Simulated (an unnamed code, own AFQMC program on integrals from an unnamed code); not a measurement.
# YNH₃O (quartet): quantum Monte Carlo beside coupled cluster as a fragment species, def2-TZVP

Aim: compute YNH₃O (quartet) with auxiliary-field quantum Monte Carlo on the same integrals as coupled cluster, and set the energies side by side.

The runs use the unnamed code, Gaussian basis, and an in-house AFQMC program on its integrals; all values are calculated; def2-TZVP, frozen cores.

The runs, in order: PBE (unrestricted); CCSD(T) on UHF; r2SCAN (unrestricted); CCSD(T) on UHF; PBE0 (unrestricted); B3LYP (unrestricted); wB97M-V (unrestricted); B2PLYP (unrestricted); CCSD(T) on UHF; Phaseless AFQMC, CISD trial on UHF; Phaseless AFQMC, single-determinant trial on UHF; Free-projection AFQMC, CISD trial on UHF.

1 further run of the same task is left out (it didn't finish).

## Step 1: What is computed

The geometry is a PBE0/def2-SVP stationary point (not a proven minimum). No spin-orbit coupling is included. Elements past krypton take def2 core potentials.

6 atoms, charge 0, spin multiplicity 4.

Atoms are counted from 1 here; the program's logs count them from 0.

Bond lengths: N1–Y2 2.599 Å, N1–H4 1.032 Å, N1–H5 1.032 Å, Y2–O3 2.003 Å, O3–H6 0.956 Å. Angles: Y2–N1–H4 126.9°, Y2–N1–H5 127.3°, H4–N1–H5 105.8°, N1–Y2–O3 178.5°, Y2–O3–H6 179.4°.

## Step 2: PBE (unrestricted)

Input file in.yaml:

```yaml
crystal:
  periodic: [false, false, false]
  atoms:
    - {symbol: N, position_ang: [-0.509226, 2.015595, -0.569100]}
    - {symbol: Y, position_ang: [-0.714707, -0.534224, -0.109775]}
    - {symbol: O, position_ang: [-0.906152, -2.503021, 0.205453]}
    - {symbol: H, position_ang: [-1.014747, 2.558821, -1.285710]}
    - {symbol: H, position_ang: [0.091024, 2.693001, -0.073977]}
    - {symbol: H, position_ang: [-1.001962, -3.443222, 0.346879]}
basis:
  gaussian: {orbitals: def2-TZVP}
magnetization: {spin_polarized: true, initial_magnetization: 3}
hamiltonian: {xc: {name: PBE}}
output: {orbitals: {seedname: orbitals}}
```

On the command line:

```
dft run in.yaml --threads 1 --pin off --events-out ev --progress --plain --max-ram 5632MiB --backend cpu
```

What it wrote:

```text
Functional definition: PBE
  name "PBE"
  cite "Perdew, Burke & Ernzerhof, Phys. Rev. Lett. 77, 3865 (1996) doi:10.1103/PhysRevLett.77.3865"
  parent pbe
  parameter kappa = 0.804
  parameter beta = 0.06672455060314922
  exchange = pbe_x(kappa = kappa, mu = beta*pi^2/3)
  correlation = pbe_c(beta = beta)
774 factors; their error is unknown
mean field evaluation 1: about -4612.0050 eV, gradient 5.8e1 eV
mean field evaluation 2: about -4441.9841 eV, gradient 1.3e2 eV
mean field evaluation 4: about -4621.6973 eV, gradient 2.1e1 eV
mean field evaluation 8: about -4624.3269 eV, gradient 2.0e0 eV
mean field evaluation 16: about -4624.3489 eV, gradient 1.5e-2 eV
mean field evaluation 32: about -4624.3489 eV, gradient 1.4e-4 eV
mean field evaluation 64: about -4614.2592 eV, gradient 3.3e1 eV
mean field evaluation 96: about -4619.1927 eV, gradient 6.0e0 eV
mean field evaluation 128: about -4624.3411 eV, gradient 1.1e-1 eV
mean field -4624.34891979 eV, -169.9416883060 hartree, gradient 4.2e-6 eV, S^2 3.753705; 11 other end points of the search recorded, 0 dependent functions left out
reference -4624.34898619 eV, -169.9416907463 hartree; 16, 13 occupied and 104, 107 virtual orbitals, 774 factors
Total energy: -4624.34898619 eV, -169.9416907463 hartree
```

Run time: 27 s. Hardware: 1 thread of AMD EPYC 7R13 (Zen 3), shared host; peak memory 3.4 GiB.

From the report: ⟨S²⟩ of the determinant 3.754 (pure quartet: 3.75).

## Step 3: CCSD(T) on UHF

Changes to in.yaml since step 2:

```diff
@@ -12,3 +12,2 @@
 magnetization: {spin_polarized: true, initial_magnetization: 3}
-hamiltonian: {xc: {name: PBE}}
-output: {orbitals: {seedname: orbitals}}
+correlation: {method: ccsd_t, electrons: outside_noble_gas, hamiltonian_folder: ham}
```

On the command line:

```
dft run in.yaml --threads 1 --pin off --events-out ev --progress --plain --max-ram 16896MiB --backend cuda --devices 0, --max-vram 18GiB
```

What it wrote, shortened:

```text
Functional definition: HF
  name "HF"
  cite "Fock, Z. Phys. 61, 126 (1930) doi:10.1007/BF01340294"
  parent pbe
[...]
910 factors; integrals over basis functions are off by at most 1.5e-3 eV
[...]
mean field -4598.04774686 eV, -168.9751380283 hartree, gradient 1.1e-9 eV, S^2 3.763423; 25 other end points of the search recorded, 0 dependent functions left out
determinant -4598.04774686 eV, -168.9751380283 hartree, with singles and doubles -4611.11636547 eV, -169.4554009040 hartree
determinant -4598.04522406 eV, -168.9750453172 hartree, with singles and doubles -4611.11264025 eV, -169.4552640047 hartree
determinant -4598.03597540 eV, -168.9747054353 hartree, with singles and doubles -4611.07007386 eV, -169.4536997187 hartree
determinant -4598.01166707 eV, -168.9738121205 hartree, with singles and doubles -4611.08006781 eV, -169.4540669896 hartree
[...]
determinant -4598.04774686 eV, -168.9751380283 hartree, with singles and doubles -4611.08295242 eV, -169.4541729973 hartree
determinant -4598.04522406 eV, -168.9750453172 hartree, with singles and doubles -4611.07923286 eV, -169.4540363059 hartree
determinant -4598.03597540 eV, -168.9747054353 hartree, with singles and doubles -4611.03563485 eV, -169.4524341086 hartree
determinant -4598.01166707 eV, -168.9738121205 hartree, with singles and doubles -4611.05348491 eV, -169.4530900862 hartree
6 core orbitals not correlated: weight in the atoms' cores, before any rotation towards them, 0.614 or more for the frozen orbitals, at most 0.345 for the correlated occupied ones
reference -4598.04774686 eV, -168.9751380283 hartree; 10, 7 occupied and 104, 107 virtual orbitals, 910 factors
second order -12.47317160 eV of doubles, -0.00000000 eV of singles
cycle   1  -13.03520461 eV  change    9.5e-7 eV  update   6.0e-6
perturbative correction -0.43120625 eV, -0.0158465375 hartree
Total energy: -4611.51415772 eV, -169.4700194997 hartree
```

Wall time 41 s (1 × NVIDIA H100 80GB HBM3 with 1 thread of AMD EPYC 7R13 (Zen 3), shared host); peak host memory 3.4 GiB.

From the report: ⟨S²⟩ of the determinant 3.763 (pure quartet: 3.75); correlation -13.4664 eV; T1 0.015; largest double amplitude 0.03.

This run also writes the integrals to the folder ham.

## Step 4: r2SCAN (unrestricted)

Changes to in.yaml since step 3:

```diff
@@ -12,2 +12,2 @@
 magnetization: {spin_polarized: true, initial_magnetization: 3}
-correlation: {method: ccsd_t, electrons: outside_noble_gas, hamiltonian_folder: ham}
+hamiltonian: {xc: {name: r2SCAN}}
```

On the command line:

```
dft run in.yaml --threads 1 --pin off --events-out ev --progress --plain --max-ram 5632MiB --backend cpu
```

What it wrote, shortened:

```text
Functional definition: r2SCAN
  name "r2SCAN"
  cite "Furness, Kaplan, Ning, Perdew & Sun, J. Phys. Chem. Lett. 11, 8208 (2020) doi:10.1021/acs.jpclett.0c02405"
  cite "Furness, Kaplan, Ning, Perdew & Sun, J. Phys. Chem. Lett. 11, 9248 (2020) doi:10.1021/acs.jpclett.0c03077"
  parent r2scan
[...]
774 factors; their error is unknown
[...]
mean field -4626.99656140 eV, -170.0389873407 hartree, gradient 2.3e-6 eV, S^2 3.757128; 10 other end points of the search recorded, 0 dependent functions left out
reference -4626.99659606 eV, -170.0389886143 hartree; 16, 13 occupied and 104, 107 virtual orbitals, 774 factors
Total energy: -4626.99659606 eV, -170.0389886143 hartree
```

Wall time 49 s (1 thread of AMD EPYC 7R13 (Zen 3), shared host); peak memory 3.4 GiB.

From the report: ⟨S²⟩ of the determinant 3.757 (pure quartet: 3.75).

## Step 5: CCSD(T) on UHF

Changes to in.yaml since step 4:

```diff
@@ -10,4 +10,4 @@
 basis:
-  gaussian: {orbitals: def2-TZVP}
+  gaussian: {orbitals: def2-TZVPP}
 magnetization: {spin_polarized: true, initial_magnetization: 3}
-hamiltonian: {xc: {name: r2SCAN}}
+correlation: {method: ccsd_t, electrons: outside_noble_gas}
```

On the command line:

```
dft run in.yaml --threads 1 --pin off --events-out ev --progress --plain --max-ram 16896MiB --backend cuda --devices 0, --max-vram 18GiB
```

What it wrote, shortened:

```text
Functional definition: HF
  name "HF"
  cite "Fock, Z. Phys. 61, 126 (1930) doi:10.1007/BF01340294"
  parent pbe
[...]
1011 factors; integrals over basis functions are off by at most 1.2e-3 eV
[...]
mean field -4598.19582124 eV, -168.9805796615 hartree, gradient 8.7e-10 eV, S^2 3.763615; 28 other end points of the search recorded, 0 dependent functions left out
determinant -4598.19582124 eV, -168.9805796615 hartree, with singles and doubles -4611.60179396 eV, -169.4732400719 hartree
determinant -4598.19337927 eV, -168.9804899209 hartree, with singles and doubles -4611.59972194 eV, -169.4731639269 hartree
determinant -4598.17582227 eV, -168.9798447129 hartree, with singles and doubles -4611.52674546 eV, -169.4704820904 hartree
determinant -4598.16042248 eV, -168.9792787812 hartree, with singles and doubles -4611.54985130 eV, -169.4713312147 hartree
[...]
determinant -4598.19337927 eV, -168.9804899209 hartree, with singles and doubles -4611.53467374 eV, -169.4707734493 hartree
determinant -4598.17582227 eV, -168.9798447129 hartree, with singles and doubles -4611.46165209 eV, -169.4680899532 hartree
determinant -4598.16042248 eV, -168.9792787812 hartree, with singles and doubles -4611.49715203 eV, -169.4693945519 hartree
determinant -4598.01383422 eV, -168.9738917618 hartree, with singles and doubles -4611.26916953 eV, -169.4610163496 hartree
6 core orbitals not correlated: weight in the atoms' cores, before any rotation towards them, 0.611 or more for the frozen orbitals, at most 0.349 for the correlated occupied ones
reference -4598.19582124 eV, -168.9805796615 hartree; 10, 7 occupied and 144, 147 virtual orbitals, 1011 factors
second order -12.79805877 eV of doubles, -0.00000000 eV of singles
cycle   1  -13.34244887 eV  change    9.5e-7 eV  update   4.0e-6
perturbative correction -0.46568663 eV, -0.0171136681 hartree
Total energy: -4612.00395675 eV, -169.4880192819 hartree
```

It took 53 s on 1 × NVIDIA H100 80GB HBM3 with 1 thread of AMD EPYC 7R13 (Zen 3), shared host; peak host memory 3.4 GiB.

From the report: ⟨S²⟩ of the determinant 3.764 (pure quartet: 3.75); correlation -13.8081 eV; T1 0.015; largest double amplitude 0.03.

## Step 6: PBE0 (unrestricted)

Changes to in.yaml since step 5:

```diff
@@ -10,4 +10,5 @@
 basis:
-  gaussian: {orbitals: def2-TZVPP}
+  gaussian: {orbitals: def2-TZVP}
 magnetization: {spin_polarized: true, initial_magnetization: 3}
-correlation: {method: ccsd_t, electrons: outside_noble_gas}
+hamiltonian: {xc: {name: PBE0}}
+output: {orbitals: {seedname: orbitals}}
```

On the command line:

```
dft run in.yaml --threads 1 --pin off --events-out ev --progress --plain --max-ram 5632MiB --backend cpu
```

What it wrote, shortened:

```text
Functional definition: PBE0
  name "PBE0"
  cite "Adamo & Barone, J. Chem. Phys. 110, 6158 (1999) doi:10.1063/1.478522"
  cite "Perdew, Burke & Ernzerhof, Phys. Rev. Lett. 77, 3865 (1996) doi:10.1103/PhysRevLett.77.3865"
  parent pbe
[...]
820 factors; their error is unknown
[...]
mean field -4623.97919489 eV, -169.9281011664 hartree, gradient 4.1e-6 eV, S^2 3.755237; 7 other end points of the search recorded, 0 dependent functions left out
reference -4623.97924342 eV, -169.9281029501 hartree; 16, 13 occupied and 104, 107 virtual orbitals, 820 factors
Total energy: -4623.97924342 eV, -169.9281029501 hartree
```

Run time: 26 s. Hardware: 1 thread of AMD EPYC 7R13 (Zen 3), shared host; peak memory 3.4 GiB.

From the report: ⟨S²⟩ of the determinant 3.755 (pure quartet: 3.75).

## Step 7: B3LYP (unrestricted)

Changes to in.yaml since step 6:

```diff
@@ -12,3 +12,2 @@
 magnetization: {spin_polarized: true, initial_magnetization: 3}
-hamiltonian: {xc: {name: PBE0}}
-output: {orbitals: {seedname: orbitals}}
+hamiltonian: {xc: {name: B3LYP}}
```

The command is unchanged.

What it wrote, shortened:

```text
Functional definition: B3LYP
  name "B3LYP"
  cite "Stephens, Devlin, Chabalowski & Frisch, J. Phys. Chem. 98, 11623 (1994) doi:10.1021/j100096a001"
  cite "Becke, Phys. Rev. A 38, 3098 (1988) doi:10.1103/PhysRevA.38.3098"
  cite "Lee, Yang & Parr, Phys. Rev. B 37, 785 (1988) doi:10.1103/PhysRevB.37.785"
  cite "Vosko, Wilk & Nusair, Can. J. Phys. 58, 1200 (1980) doi:10.1139/p80-159"
[...]
805 factors; their error is unknown
[...]
mean field -4628.77375195 eV, -170.1042978885 hartree, gradient 1.4e-6 eV, S^2 3.753986; 9 other end points of the search recorded, 0 dependent functions left out
reference -4628.77401583 eV, -170.1043075860 hartree; 16, 13 occupied and 104, 107 virtual orbitals, 805 factors
Total energy: -4628.77401583 eV, -170.1043075860 hartree
```

It took 33 s on 1 thread of AMD EPYC 7R13 (Zen 3), shared host; peak memory 3.4 GiB.

From the report: ⟨S²⟩ of the determinant 3.754 (pure quartet: 3.75).

## Step 8: wB97M-V (unrestricted)

Changes to in.yaml since step 7:

```diff
@@ -12,2 +12,3 @@
 magnetization: {spin_polarized: true, initial_magnetization: 3}
-hamiltonian: {xc: {name: B3LYP}}
+hamiltonian: {xc: {name: wB97M-V}}
+output: {orbitals: {seedname: orbitals}}
```

The command is unchanged.

What it wrote, shortened:

```text
Functional definition: wB97M-V
  name "wB97M-V"
  cite "Mardirossian & Head-Gordon, J. Chem. Phys. 144, 214110 (2016) doi:10.1063/1.4952647"
  cite "Becke, J. Chem. Phys. 107, 8554 (1997) doi:10.1063/1.475007"
  cite "Vydrov & Van Voorhis, J. Chem. Phys. 133, 244103 (2010) doi:10.1063/1.3521275"
  # Of w^i u^j: cxij and so on, Table III.
[...]
  gx(w, u) = 1 - cx + cx01*u + cx10*w
  gss(w, u) = css00 + css04*u^4 + css10*w + css20*w^2 + css43*w^4*u^3
  gos(w, u) = cos00 + cos10*w + (cos20 + cos21*u)*w^2 + (cos60 + cos61*u)*w^6
[...]
      + integral(e_c_pw_mod_opposite_spin*gos(b97_w_opposite, b97_u_opposite)) + vv10(b, c)
787 factors; their error is unknown
216 factors; integrals over basis functions are off by at most 7.4e-5 eV
[...]
mean field -4624.55633179 eV, -169.9493105563 hartree, gradient 9.5e-6 eV, S^2 3.754258; 6 other end points of the search recorded, 0 dependent functions left out
reference -4624.55639136 eV, -169.9493127457 hartree; 16, 13 occupied and 104, 107 virtual orbitals, 787 factors
Total energy: -4624.55639136 eV, -169.9493127457 hartree
```

Wall time 63 s (1 thread of AMD EPYC 7R13 (Zen 3), shared host); peak memory 3.4 GiB.

From the report: ⟨S²⟩ of the determinant 3.754 (pure quartet: 3.75).

(Continued in part 2 of 2.)
